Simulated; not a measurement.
# YAl2N3: a trial structure relaxed, part 3 of 3

Where does this trial cell of YAl2N3 go when cell and atoms are let free?

DFT PBE, scalar-relativistic, plane waves, PAW.

## (4) Relaxation on the finer mesh

The end of the coarse run is made exact in the group found at a tolerance of 0.06 Å and reduced to its primitive cell.

Contents of input.yaml:

```yaml
crystal:
  lattice:
    - [-1.6629923648, 1.6629923648, 7.0272942822]
    - [1.6629923648, -1.6629923648, 7.0272942822]
    - [1.6629923648, 1.6629923648, -7.0272942822]
  atoms:
    - { symbol: "Y", position: [0.0, 0.0, 0.0] }
    - { symbol: Al, position: [0.6781095926, 0.6781095926, 0.0] }
    - { symbol: Al, position: [0.3218904074, 0.3218904074, 0.0] }
    - { symbol: "N", position: [0.104774272, 0.604774272, 0.5] }
    - { symbol: "N", position: [0.395225728, 0.895225728, 0.5] }
    - { symbol: "N", position: [0.75, 0.25, 0.5] }
basis:
  ecutwfc: 420
kpoints:
  mp_grid: { grid: [12, 12, 12] }
hamiltonian:
  xc: pbe
scf:
  occupations: { method: gaussian, width: 0.02 }
output:
  forces: true
  stress: true
  eigenvalues: true
  write_density: true
  write_potential: true
  elf: true
  volumetric_format: npy
relax:
  adjacent_minimum: "off"
  f_tol: 0.01
  max_steps: 80
  cell: { stress_tol: 0.05 }
```

Started as:

```sh
> dft run input.yaml --threads 1 --pin off --max-ram 2560MiB --backend cpu --events-out ev --progress --plain --runs-dir out
```

What it wrote:

```text
Warning: RAYON_NUM_THREADS=1 ignored (pool sized by the plan → 1); use --threads N
basis.fft_grid_basis auto: the FFT boxes are laid along the combinations [[1, -1, 0], [0, 1, 0], [1, 0, 1]] of the cell's own vectors, 4.704, 7.410 and 3.326 Å long. The dense box has 32×50×24 points. Along the cell's own vectors, as sized, it would have 50×50×50, 3.26 times as many. Of the 8 symmetry operations that the crystal satisfies within crystal.symmetry.tolerance (time reversal apart; of a slab, those that keep its plane) the dense box along the cell's own vectors carries 8, and the one as laid loses 7 of those. basis.fft_grid_basis: typed keeps the cell's own vectors: state it where this run's energies or levels are differenced outside the engine with another run's, or held beside a run that keeps those vectors. Those combinations have planes normal to reciprocal vector 3, as the cell's own vectors have. Each planar average written beside output.write_density, output.write_potential has a row for each plane of the box: 24. The volumetric files lie along those combinations, not along the cell's own vectors: a cube or XSF file states them, and fields.json those of NumPy files.
Engine: dft, x86_64-unknown-linux-gnu
Pseudopotentials: kind: paw
Pseudopotential: Y, paw, valence charge 11, recommended cutoff 420 eV (normal), Y.paw
Pseudopotential: Al, paw, valence charge 3, recommended cutoff 420 eV (normal), Al.paw
Pseudopotential: N, paw, valence charge 5, recommended cutoff 420 eV (normal), N.paw
Functional definition: PBE
  parameter kappa = 0.804
  parameter beta = 0.06672455060314922
  exchange = pbe_x(kappa = kappa, mu = beta*pi^2/3)
  correlation = pbe_c(beta = beta)
Crystal: 6 atoms, lattice volume = 77.737 Å³
Basis set: ecut = 420 eV, 1531 PW (Γ), FFT grids on a1−a2, a2, a1+a3, exchange–correlation on 64×100×48 points (8 copies of the dense FFT grid, shifted against one another)
Bands: 22, of which v1, the nominal top of the filled ones, is band 16 counted from 1 (15 counted from 0)
Symmetry: 8 space group operations
Space group: I-4m2 (ITA 119), of the structure as read, at distance tolerance 4.3e-5 Å
k-points: 163 of 1728 (time reversal used)
Non-local potential: Y, projectors of the file, l = 0: 3, l = 1: 2, l = 2: 2, l = 3: 1
Non-local potential: Al, projectors of the file, l = 0: 2, l = 1: 2, l = 2: 1
Non-local potential: N, projectors of the file, l = 0: 2, l = 1: 2, l = 2: 1
PAW form: soft (Blöchl's): semilocal exchange-correlation on the pseudo side does not see the compensation charge
PAW one-centre angular grid: Y, 590 points (default); XC on 64 Gauss nodes
PAW one-centre angular grid: Al, 110 points (default); XC on 64 Gauss nodes
PAW one-centre angular grid: N, 110 points (default); XC on 64 Gauss nodes
Initial density: superposition of atomic densities (neutral atoms: chi_scale 0, normalization atom), corrected by the library's trained network
Initial wavefunctions: pseudopotential atomic-orbital guess
Functional: x = pbe(κ = 0.804, μ = 0.2195149727645171), c = pbe(β = 0.06672455060314922)
SCF iter   1: F=—  HF=-6082.906065 eV  |F-HF|=—  |Δ(HF+E_count)|=         —  Δρ=3.19e-3  dr2=1.97e-2  ethr=1.77e-3  ⟨swp⟩=6.7  Hψ=19396  notcnv=0
preconditioner: auto → Resta (q_TF=auto, 2.353 Å⁻¹)  ε∞=4.0  [insulator: Δε(μ)=1.808 eV  Ē_g=13.359 eV  σ=0.020 eV  W_gap=1.00  n_scr=20 (ndim 8)  ℏωp=23.1 eV  f_vac=0.000  D(μ)=0.00/eV (n_scr^D=0)  ε∞_Penn≈4.0]
SCF iter   2: F=—  HF=-6082.902158 eV  |F-HF|=—  |Δ(HF+E_count)|=   3.91e-3  Δρ=1.68e-3  dr2=2.69e-3  ethr=6.17e-5  ⟨swp⟩=2.5  Hψ=6795  notcnv=0  defer=233
SCF iter   3: F=—  HF=-6082.901855 eV  |F-HF|=—  |Δ(HF+E_count)|=   3.03e-4  Δρ=6.21e-4  dr2=4.14e-4  ethr=8.41e-6  ⟨swp⟩=2.0  Hψ=5521  notcnv=0  defer=240
SCF iter   4: F=—  HF=-6082.901829 eV  |F-HF|=—  |Δ(HF+E_count)|=   2.63e-5  Δρ=2.45e-4  dr2=4.54e-5  ethr=1.29e-6  ⟨swp⟩=2.1  Hψ=4537  notcnv=0  defer=240
SCF iter   5: F=—  HF=-6082.901859 eV  |F-HF|=—  |Δ(HF+E_count)|=   2.99e-5  Δρ=1.12e-4  dr2=9.83e-6  ethr=1.42e-7  ⟨swp⟩=2.0  Hψ=5115  notcnv=0  defer=240
SCF iter   6: F=—  HF=-6082.901857 eV  |F-HF|=—  |Δ(HF+E_count)|=   1.20e-6  Δρ=3.03e-5  dr2=7.18e-7  ethr=3.07e-8  ⟨swp⟩=2.0  Hψ=5050  notcnv=0  defer=240
SCF iter   7: F=-6082.901858 eV  HF=-6082.901858 eV  |F-HF|=2.02e-8  |Δ(HF+E_count)|=   2.57e-7  Δρ=6.40e-6  dr2=3.23e-8  ethr=3.13e-10  ⟨swp⟩=12.9  Hψ=24267  notcnv=0
SCF 1 converged in 7 iterations: F = -6082.901858 eV  dr2 = 3.23e-8
relax step   1: F+E_penalty+E_count = -6082.90185764 eV  Δ(F+E_penalty+E_count) = +0.000e0 eV  max|allowed force component| = 2.290e-2 eV/Å  Δτ_max = 0.0000 Å  P = -0.201 GPa  Ω = 77.737 Å³  (7 SCF iters, dr2 threshold 1.00e-7 eV, accepted)
Crystal: 6 atoms, lattice volume = 77.673 Å³
Initial density: handed on by an earlier stage of this run
Initial wavefunctions: those handed on with the density
iter 1 solved again at ethr=9.67e-8 eV; its pass at ethr=3.10e-3 eV (dr2=3.10e-5 eV) is discarded
SCF iter   1: F=—  HF=-6082.902078 eV  |F-HF|=—  |Δ(HF+E_count)|=         —  Δρ=1.79e-4  dr2=3.06e-5  ethr=9.67e-8  ⟨swp⟩=2.0  Hψ=21537  notcnv=0
preconditioner: auto → Resta (q_TF=auto, 2.353 Å⁻¹)  ε∞=4.0  [insulator: Δε(μ)=1.798 eV  Ē_g=13.343 eV  σ=0.020 eV  W_gap=1.00  n_scr=20 (ndim 8)  ℏωp=23.1 eV  f_vac=0.000  D(μ)=0.00/eV (n_scr^D=0)  ε∞_Penn≈4.0]
SCF iter   2: F=—  HF=-6082.902092 eV  |F-HF|=—  |Δ(HF+E_count)|=   1.42e-5  Δρ=5.53e-5  dr2=1.85e-6  ethr=9.57e-8  ⟨swp⟩=2.0  Hψ=5233  notcnv=0
SCF iter   3: F=—  HF=-6082.902092 eV  |F-HF|=—  |Δ(HF+E_count)|=   1.81e-7  Δρ=2.81e-5  dr2=5.91e-7  ethr=3.82e-10  ⟨swp⟩=9.1  Hψ=23270  notcnv=0
SCF iter   4: F=—  HF=-6082.902092 eV  |F-HF|=—  |Δ(HF+E_count)|=   7.25e-8  Δρ=1.86e-5  dr2=2.70e-7  ethr=1.85e-9  ⟨swp⟩=2.7  Hψ=5312  notcnv=0
SCF iter   5: F=-6082.902092 eV  HF=-6082.902092 eV  |F-HF|=1.80e-9  |Δ(HF+E_count)|=   3.25e-8  Δρ=3.63e-6  dr2=1.10e-8  ethr=3.82e-10  ⟨swp⟩=5.8  Hψ=20275  notcnv=0
SCF 2 converged in 5 iterations: F = -6082.902092 eV  dr2 = 1.10e-8
relax step   2: F+E_penalty+E_count = -6082.90209227 eV  Δ(F+E_penalty+E_count) = -2.346e-4 eV  max|allowed force component| = 1.329e-2 eV/Å  Δτ_max = 0.0008 Å  P = -0.078 GPa  Ω = 77.673 Å³  energy of the carried Pulay correction = +1.499e-4 eV  (5 SCF iters, dr2 threshold 1.22e-7 eV, accepted)
Crystal: 6 atoms, lattice volume = 77.631 Å³
iter 1 solved again at ethr=1.00e-7 eV; its pass at ethr=3.10e-3 eV (dr2=3.20e-5 eV) is discarded
SCF iter   1: F=—  HF=-6082.902202 eV  |F-HF|=—  |Δ(HF+E_count)|=         —  Δρ=1.63e-4  dr2=3.22e-5  ethr=1.00e-7  ⟨swp⟩=2.2  Hψ=21516  notcnv=0
preconditioner: auto → Resta (q_TF=auto, 2.354 Å⁻¹)  ε∞=4.0  [insulator: Δε(μ)=1.794 eV  Ē_g=13.345 eV  σ=0.020 eV  W_gap=1.00  n_scr=20 (ndim 8)  ℏωp=23.1 eV  f_vac=0.000  D(μ)=0.00/eV (n_scr^D=0)  ε∞_Penn≈4.0]
SCF iter   2: F=—  HF=-6082.902216 eV  |F-HF|=—  |Δ(HF+E_count)|=   1.37e-5  Δρ=5.51e-5  dr2=1.70e-6  ethr=1.00e-7  ⟨swp⟩=2.0  Hψ=5041  notcnv=0
SCF iter   3: F=—  HF=-6082.902216 eV  |F-HF|=—  |Δ(HF+E_count)|=   1.66e-8  Δρ=2.64e-5  dr2=4.74e-7  ethr=5.31e-9  ⟨swp⟩=2.6  Hψ=5316  notcnv=0
SCF iter   4: F=—  HF=-6082.902216 eV  |F-HF|=—  |Δ(HF+E_count)|=   3.13e-8  Δρ=8.40e-6  dr2=4.81e-8  ethr=1.48e-9  ⟨swp⟩=2.8  Hψ=5697  notcnv=0
SCF iter   5: F=-6082.902216 eV  HF=-6082.902216 eV  |F-HF|=8.34e-9  |Δ(HF+E_count)|=   6.96e-9  Δρ=3.82e-6  dr2=1.27e-8  ethr=5.02e-11  ⟨swp⟩=7.0  Hψ=18354  notcnv=0
SCF 3 converged in 5 iterations: F = -6082.902216 eV  dr2 = 1.27e-8
relax step   3: F+E_penalty+E_count = -6082.90221573 eV  Δ(F+E_penalty+E_count) = -1.235e-4 eV  max|allowed force component| = 2.464e-3 eV/Å  Δτ_max = 0.0011 Å  P = -0.004 GPa  Ω = 77.631 Å³  energy of the carried Pulay correction = +2.506e-4 eV  (5 SCF iters, dr2 threshold 1.61e-8 eV, accepted)
Initial wavefunctions: pseudopotential atomic-orbital guess (no wavefunctions were taken with the density)
iter 1 solved again at ethr=3.18e-8 eV; its pass at ethr=3.10e-3 eV (dr2=1.02e-5 eV) is discarded
SCF iter   1: F=—  HF=-6082.901948 eV  |F-HF|=—  |Δ(HF+E_count)|=         —  Δρ=8.03e-6  dr2=1.73e-8  ethr=3.18e-8  ⟨swp⟩=3.0  Hψ=29557  notcnv=0
preconditioner: auto → Resta (q_TF=auto, 2.354 Å⁻¹)  ε∞=4.0  [insulator: Δε(μ)=1.792 eV  Ē_g=13.344 eV  σ=0.020 eV  W_gap=1.00  n_scr=20 (ndim 8)  ℏωp=23.1 eV  f_vac=0.000  D(μ)=0.00/eV (n_scr^D=0)  ε∞_Penn≈4.0]
SCF iter   2: F=—  HF=-6082.901969 eV  |F-HF|=—  |Δ(HF+E_count)|=   2.10e-5  Δρ=3.78e-6  dr2=2.58e-9  ethr=5.39e-11  ⟨swp⟩=2.0  Hψ=6020  notcnv=0
SCF iter   3: F=—  HF=-6082.901969 eV  |F-HF|=—  |Δ(HF+E_count)|=   4.83e-9  Δρ=1.76e-6  dr2=7.57e-10  ethr=8.05e-12  ⟨swp⟩=3.0  Hψ=5678  notcnv=0
SCF iter   4: F=—  HF=-6082.901969 eV  |F-HF|=—  |Δ(HF+E_count)|=   1.48e-9  Δρ=4.15e-7  dr2=1.34e-10  ethr=2.36e-12  ⟨swp⟩=2.0  Hψ=5542  notcnv=0
SCF iter   5: F=-6082.901969 eV  HF=-6082.901969 eV  |F-HF|=5.46e-12  |Δ(HF+E_count)|=  1.46e-11  Δρ=1.27e-7  dr2=1.01e-11  ethr=1.00e-12  ⟨swp⟩=5.6  Hψ=14491  notcnv=0
SCF 4 converged in 5 iterations: F = -6082.901969 eV  dr2 = 1.01e-11
relax step   4: F+E_penalty+E_count = -6082.90196876 eV  Δ(F+E_penalty+E_count) = +2.470e-4 eV  max|allowed force component| = 2.463e-3 eV/Å  Δτ_max = 0.0000 Å  P = -0.009 GPa  Ω = 77.631 Å³  stress off target by 1.77e-2 GPa  SCF on the basis re-selected at this cell (its energy is not comparable with the rows above)  (5 SCF iters)
basis re-selected at this cell: Δ(F+E_penalty+E_count) = +2.470e-4 eV, ΔP = -0.005 GPa vs the last step (what re-selecting the basis moved, of the pressure what is left beyond the Pulay correction that the steps carried, after the strain that the cell walked since its last selection, with what the two solves' SCF thresholds leave and, on support functions, any second-order correction that the steps lacked; it is no measure of the basis error at this ecutwfc). This SCF's stress stands 1.77e-2 GPa from its target on what of the cell is left free (relax.cell.stress_tol is 5.00e-2 GPa) and its largest allowed force component is 2.46e-3 eV/Å (relax.f_tol is 1.00e-2 eV/Å): within both
SCF converged after 5 iterations
Free energy (F): -6082.901969 eV
Harris-Foulkes:  -6082.901969 eV  (|F-HF|=5.46e-12)
Internal energy: -6082.901969 eV  (E = F + TS)
E sigma→0 (E₀):  -6082.901969 eV
Fermi energy:    9.017413 eV
--- Per-component energies (eV) ---
  E_band       = -59.866355
  E_kinetic    = 753.928740
  E_local      = -1318.124686  (includes V_loc(G=0)·N_el)
  E_nonlocal   = 205.604111
  E_hartree    = 454.650808
  E_xc         = -438.014061
  E_vxc        = -492.652620  (∫ρ·V_xc dr)
  E_paw        = -4141.944790  (= ΣΔE_a)
  E_vpaw       = -117.923751  (= ΣTr[D̂ρ^β])
  E_aug_tail   = 0.000289  (compensation charges beyond the density's cutoff)
  E_ewald      = -1599.002378
  E_smearing   = -0.000000  (= −TS)
  E_closure    = 0.000000  (closes the sum)
  Σ components = -6082.901969   (vs F -6082.901969, Δ=0.00e0)
--- Forces (eV/Å), atoms counted from 1 ---
  atom   1  Y     -0.00000000     0.00000000    -0.00000000
  atom   2  Al     0.00000000     0.00000000    -0.00074698
  atom   3  Al    -0.00000000    -0.00000000     0.00074698
  atom   4  N      0.00000000     0.00000000    -0.00246256
  atom   5  N      0.00000000     0.00000000     0.00246256
  atom   6  N      0.00000000     0.00000000     0.00000000
  max |Σ_I F_I| component: 7.29e-17 eV/Å
--- Stress (GPa, compression-positive) ---
       -0.004643       0.000000       0.000000
        0.000000      -0.004643       0.000000
        0.000000       0.000000      -0.017738
  P = ⅓ Tr σ = -0.0090 GPa (-0.090 kbar)
--- Band table (eV; the first three rows and the last of 163) ---
  k-point 0: bands = ["-32.1473", "-12.5222", "-12.0886", "-12.0886", "-6.2323", "-4.1509", "-4.0693", "4.2095", "4.9762", "5.6507", "5.6507", "6.9932", "6.9932", "7.2353", "7.5484", "7.5484", "9.9510", "11.0305", "11.6049", "13.5230", "15.1504", "15.5416"]
  k-point 1: bands = ["-32.1384", "-12.5040", "-12.1526", "-12.1318", "-6.1213", "-4.1223", "-4.0486", "4.2302", "4.7212", "5.4568", "5.8489", "6.6100", "6.7271", "7.2282", "7.3598", "7.7705", "10.4794", "11.2600", "12.0154", "13.5780", "14.7693", "15.6686"]
  k-point 2: bands = ["-32.1142", "-12.4762", "-12.3159", "-12.2253", "-5.8121", "-4.0594", "-3.9907", "4.2151", "4.3965", "5.0678", "5.3552", "6.3796", "6.5724", "7.0417", "7.2042", "8.0351", "11.2772", "11.6876", "13.0450", "13.7172", "13.9555", "16.0727"]
  k-point 162: bands = ["-32.1473", "-12.5255", "-12.0886", "-12.0886", "-6.0087", "-4.9230", "-3.5150", "4.2919", "5.3482", "5.8656", "5.8656", "6.3905", "6.4494", "6.4494", "7.9007", "7.9007", "9.9133", "11.1783", "12.7852", "13.0719", "15.1526", "15.5910"]
--- Relaxed structure (3 steps of the walk, 3 accepted, 1 SCFs on fresh bases) ---
  F+E_penalty+E_count = -6082.90196876 eV   max|allowed force component| = 2.463e-3 eV/Å   (the final SCF, on the basis selected at the relaxed cell)
  cell:  # Å, volume = 77.6307 Å³
    - [-1.6627053459940107, 1.6627053459940107, 7.020095955285381]
    - [1.6627053459940107, -1.6627053459940107, 7.020095955285381]
    - [1.6627053459940107, 1.6627053459940107, -7.020095955285381]
  atoms:
    - { symbol: Y, position: [-2.57140735572472e-21, -2.57140735572569e-21, -8.251543233324218e-34] }
    - { symbol: Al, position: [0.6781532210369482, 0.6781532210369482, 3.5181054958860483e-20] }
    - { symbol: Al, position: [0.3218467789630517, 0.3218467789630517, 2.424221625589954e-20] }
    - { symbol: N, position: [0.10490809967704118, 0.6049080996770412, 0.5] }
    - { symbol: N, position: [0.3950919003229587, 0.8950919003229587, 0.49999999999999994] }
    - { symbol: N, position: [0.75, 0.25, 0.5] }
```

It took 4.4 min on 1 thread of Intel Xeon at 2.50GHz (Skylake/Cascade Lake), shared host; peak memory 0.55 GiB.

Step by step:

| step | E - E(step 1) (eV/cell) | largest force component (eV/Å) | pressure (GPa) | volume (Å³) |
| --- | --- | --- | --- | --- |
| 1 | 0.0000 | 0.0229 | -0.20 | 77.74 |
| 2 | -0.0002 | 0.0133 | -0.08 | 77.67 |
| 3 | -0.0004 | 0.0025 | 0.00 | 77.63 |
| 4 | -0.0001 | 0.0025 | -0.01 | 77.63 |

Step 1 is the start. Step 4 repeats the geometry before it on a plane-wave basis chosen anew for that cell, so its energy need not be comparable with the rows above.

Lengths and angles in the start's conventional setting:

|  | before | after | change |
| --- | --- | --- | --- |
| a (Å) | 3.326 | 3.325 | 0.0 % |
| b (Å) | 3.326 | 3.325 | 0.0 % |
| c (Å) | 14.055 | 14.040 | -0.1 % |
| volume (Å³/atom) | 12.96 | 12.94 | -0.1 % |
| shortest distance (Å) | 1.946 | 1.945 | -0.1 % |
| space group (0.01 Å) | I-4m2 | I-4m2 | same |

Forces and stress were held to the start's 8 operations: a distortion of lower symmetry was not tested.

Axes a, b and c in the maps are those of this run's conventional cell (a, b, c = 3.325, 3.325, 14.040 Å).

Density in a lattice plane of the grid's cell (edges 3.33 and 14.04 Å, at 0.000 of the third edge), which holds Y and Al and N.

Ten even steps from '0' (0.04 e/Å³) to '9' (3.65 e/Å³):
```
520002
000000
000000
001310
005950
001310
000000
000000
000000
000000
001210
004940
002320
000000
000000
000000
001310
005950
521212
880008
```
Columns run along the first of these edges and rows up along the second, over one cell in 6 and 20 even steps from the bottom left corner. Atoms in the plane (fractional): Y at (0.00, 0.00), Al at (0.00, 0.68), Al at (0.00, 0.32), N at (0.50, 0.10), N at (0.50, 0.40), N at (0.50, 0.75).

ELF in the same plane.

Ten even steps from ' ' (0.00) to '@' (0.85):
```
@@%%..  ..%%
            
    ..--..  
  ::%%@@%%::
..%%@@  @@%%
  ==@@@@@@==
    ------  
::....  ....
..          
    ..::..  
..==%%@@%%==
::##%%  %%##
  ++@@@@@@++
    --==--  
....      ..
    ::==::  
  --%%@@%%--
  ++@@  @@++
@@++++@@++++
--@@::::::@@
```
Columns run along the first of these edges and rows up along the second, over one cell in 6 and 20 even steps from the bottom left corner. Atoms in the plane (fractional): Y at (0.00, 0.00), Al at (0.00, 0.68), Al at (0.00, 0.32), N at (0.50, 0.10), N at (0.50, 0.40), N at (0.50, 0.75).

Both are smooth fields of the valence electrons: close to the nuclei they are not physical.

The highest ELF values outside the cores: 0.88 on the N–Al line, 0.8 Å from N; 0.85 in the shell around N, 0.7 Å from N.

## (5) Results

The summary covers parts 1 to 3. Changes of volume or cell count from the first structure of part 1.

| quantity | value |
| --- | --- |
| symmetry at the end (tolerance 0.02 Å) | space group I-4m2 (No. 119) |
| conventional cell | a = 3.325 Å, b = 3.325 Å, c = 14.040 Å, α = 90.00°, β = 90.00°, γ = 90.00° |
| volume | 12.94 Å³/atom |
| energy over the elements (uncorrected; H, N, O, F and Cl as molecules) | -1.20 eV/atom |
| gap on the mesh | 1.79 eV |

The space group I-4m2 (No. 119) is kept, and the volume per atom shrinks by 9.6 % from the first guess. It lies below the elements, which doesn't yet make it stable: competing phases were not computed in this session. No finished test with a distortion of lower symmetry is shown, so the end may be a saddle point.
